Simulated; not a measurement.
## Molecular dynamics of Li4CuP6O18

Input file:

```yaml
accuracy: low
crystal:
  lattice:
    - [6.6942869411, 0.0, 0.0]
    - [-2.7735225748, 6.3338954287, 0.0]
    - [-1.1411826797, -2.8465078709, 6.366184802]
  atoms:
    - { symbol: Li, position: [0.23453908, 0.06755307, 0.905389] }
    - { symbol: Li, position: [0.60306039, 0.44220717, 0.85492619] }
    - { symbol: Li, position: [0.49371699, 0.99493381, 0.54598749] }
    - { symbol: Li, position: [0.39940635, 0.58837913, 0.14063425] }
    - { symbol: Cu, position: [0.78855797, 0.91091565, 0.0526563] }
    - { symbol: P, position: [0.97072827, 0.29384849, 0.79339832] }
    - { symbol: P, position: [0.32218184, 0.66312924, 0.75930384] }
    - { symbol: P, position: [0.18730009, 0.23786713, 0.46261512] }
    - { symbol: P, position: [0.80978907, 0.74780827, 0.54863745] }
    - { symbol: P, position: [0.67765159, 0.31174947, 0.23872364] }
    - { symbol: P, position: [0.04304624, 0.70022695, 0.25116775] }
    - { symbol: O, position: [0.15096543, 0.32253977, 0.95481194] }
    - { symbol: O, position: [0.49433839, 0.65276255, 0.91722753] }
    - { symbol: O, position: [0.06498149, 0.5566469, 0.77534167] }
    - { symbol: O, position: [0.73984638, 0.22663326, 0.80679784] }
    - { symbol: O, position: [0.3520819, 0.20834434, 0.60416989] }
    - { symbol: O, position: [-0.0481248, 0.15959544, 0.54013873] }
    - { symbol: O, position: [0.35696185, 0.88596718, 0.74627182] }
    - { symbol: O, position: [0.89791181, 0.8465536, 0.77670652] }
    - { symbol: O, position: [0.28961479, 0.5154842, 0.52513293] }
    - { symbol: O, position: [0.69408087, 0.46101346, 0.47290642] }
    - { symbol: O, position: [0.11271899, 0.13744879, 0.22587273] }
    - { symbol: O, position: [0.65570374, 0.08162334, 0.19453564] }
    - { symbol: O, position: [1.01121007, 0.8101323, 0.46168925] }
    - { symbol: O, position: [0.63120933, 0.7959074, 0.45451754] }
    - { symbol: O, position: [0.28620495, 0.80223074, 0.26013472] }
    - { symbol: O, position: [0.94419476, 0.4473564, 0.24382042] }
    - { symbol: O, position: [0.52773877, 0.34839666, 0.0887547] }
    - { symbol: O, position: [0.89057875, 0.69121596, 0.06166214] }
basis:
  ecutwfc: 420.0
kpoints:
  mp_grid: { grid: [2, 2, 1] }
hamiltonian:
  xc: pbesol
scf:
  occupations: { method: fermi_dirac, width: 0.05 }
  lower_state_search: "off"
  max_iter: 71
md:
  timestep: 6
  n_steps: 180
  ensemble: nvt_langevin
  temperature: 1120.0
  initial_velocities: maxwell_boltzmann
  seed: 111489
  friction: 0.02
```

Launched with:

```bash
$ dft run input.yaml --threads 1 --pin off --max-ram 3072MiB --backend cpu --events-out ev --progress --plain --runs-dir out
```

It goes on from the last frame of an earlier run, with new velocities.

Output, in part (step lines):

```
md step     0: t =     0.00 fs  T =  1081.4 K  F+E_penalty+E_count = -21947.71258575 eV  E_kin = 4.053594 eV  (23 SCF iters)
md step     1: t =     6.00 fs  T =  1025.3 K  F+E_penalty+E_count = -21946.98738532 eV  E_kin = 3.843407 eV  (25 SCF iters)
md step     2: t =    12.00 fs  T =   819.1 K  F+E_penalty+E_count = -21946.42546277 eV  E_kin = 3.070358 eV  (25 SCF iters)
md step     3: t =    18.00 fs  T =   635.1 K  F+E_penalty+E_count = -21945.96168144 eV  E_kin = 2.380709 eV  (25 SCF iters)
md step     4: t =    24.00 fs  T =   618.8 K  F+E_penalty+E_count = -21946.18944064 eV  E_kin = 2.319622 eV  (25 SCF iters)
md step     5: t =    30.00 fs  T =   853.4 K  F+E_penalty+E_count = -21946.98629053 eV  E_kin = 3.198899 eV  (24 SCF iters)
md step     6: t =    36.00 fs  T =   780.1 K  F+E_penalty+E_count = -21946.06442386 eV  E_kin = 2.924328 eV  (24 SCF iters)
md step     7: t =    42.00 fs  T =   996.5 K  F+E_penalty+E_count = -21946.17902792 eV  E_kin = 3.735493 eV  (22 SCF iters)
[... lines left out ...]
md step   180: t =  1080.00 fs  T = 4242754.4 K  F+E_penalty+E_count = -21846.11880577 eV  E_kin = 15904.134288 eV  (20 SCF iters)
```

The steps, from the saved trajectory:

| time (fs) | T (K) | potential energy less start (eV) |
| --- | --- | --- |
| 0.0 | 1081 | 0.000 |
| 36.0 | 780 | 1.648 |
| 72.0 | 994 | 2.114 |
| 108.0 | 1102 | 1.670 |
| 144.0 | 894 | 1.816 |
| 180.0 | 1009 | 2.125 |
| 216.0 | 867 | 2.405 |
| 252.0 | 772 | 1.888 |
| 288.0 | 1037 | 1.690 |
| 324.0 | 721 | 2.125 |
| 360.0 | 926 | 2.379 |
| 396.0 | 970 | 2.047 |
| 432.0 | 1274 | 1.172 |
| 468.0 | 737 | 2.697 |
| 504.0 | 1030 | 1.811 |
| 540.0 | 746 | 1.720 |
| 576.0 | 784 | 1.806 |
| 612.0 | 925 | 1.949 |
| 648.0 | 1087 | 2.776 |
| 684.0 | 1093 | 2.584 |
| 720.0 | 663 | 3.568 |
| 756.0 | 1056 | 2.391 |
| 792.0 | 976 | 3.196 |
| 828.0 | 924 | 2.796 |
| 864.0 | 1027 | 3.736 |
| 900.0 | 1032 | 4.988 |
| 936.0 | 1307 | 4.441 |
| 972.0 | 1112 | 7.852 |
| 1008.0 | 1625 | 11.256 |
| 1044.0 | 2183 | 7.538 |
| 1080.0 | 4242754 | 101.594 |

The run went to its last step. The temperature shot up to 4.2e+06 K, far beyond the bath's, so the integration failed: the time step of 6 fs is too long for the fastest motions that this run met, and the later frames carry no physical meaning.

Mean squared displacements from the first frame to the last, about the centre of mass: Li 46.67 Å², Cu 0.07 Å², P 63.69 Å², O 37.45 Å².

Last frame:

```xyz
29
Lattice="6.6943 0.0000 0.0000 -2.7735 6.3339 0.0000 -1.1412 -2.8465 6.3662" Properties=species:S:1:pos:R:3
Li 0.571 -2.171 6.654
Li 2.745 9.190 16.520
Li -0.237 6.045 3.506
Li 1.845 3.799 1.299
Cu 3.146 6.660 0.578
P 5.291 0.539 4.692
P 1.294 0.201 5.297
P -14.007 11.464 10.227
P 3.391 3.497 3.847
P 3.758 1.890 1.639
P -1.664 4.404 1.536
O -0.306 -0.794 6.438
O 0.629 2.945 6.088
O -1.891 2.579 5.295
O 3.494 -0.409 5.303
O 6.662 -3.796 6.456
O -0.894 0.057 3.465
O 13.779 1.785 -2.938
O 3.532 3.920 4.951
O 0.324 2.722 3.566
O 3.597 1.714 3.123
O 0.372 1.364 1.357
O 4.180 0.487 1.998
O 4.972 4.219 2.987
O 9.750 -4.822 -11.178
O -0.208 4.960 1.877
O 4.990 2.668 1.396
O 2.751 2.501 0.782
O 3.909 4.777 0.471
```

Run time: 23 min on 1 thread of Intel(R) Xeon(R) Platinum 8488C (Sapphire Rapids) (shared host), peak memory 0.71 GiB.
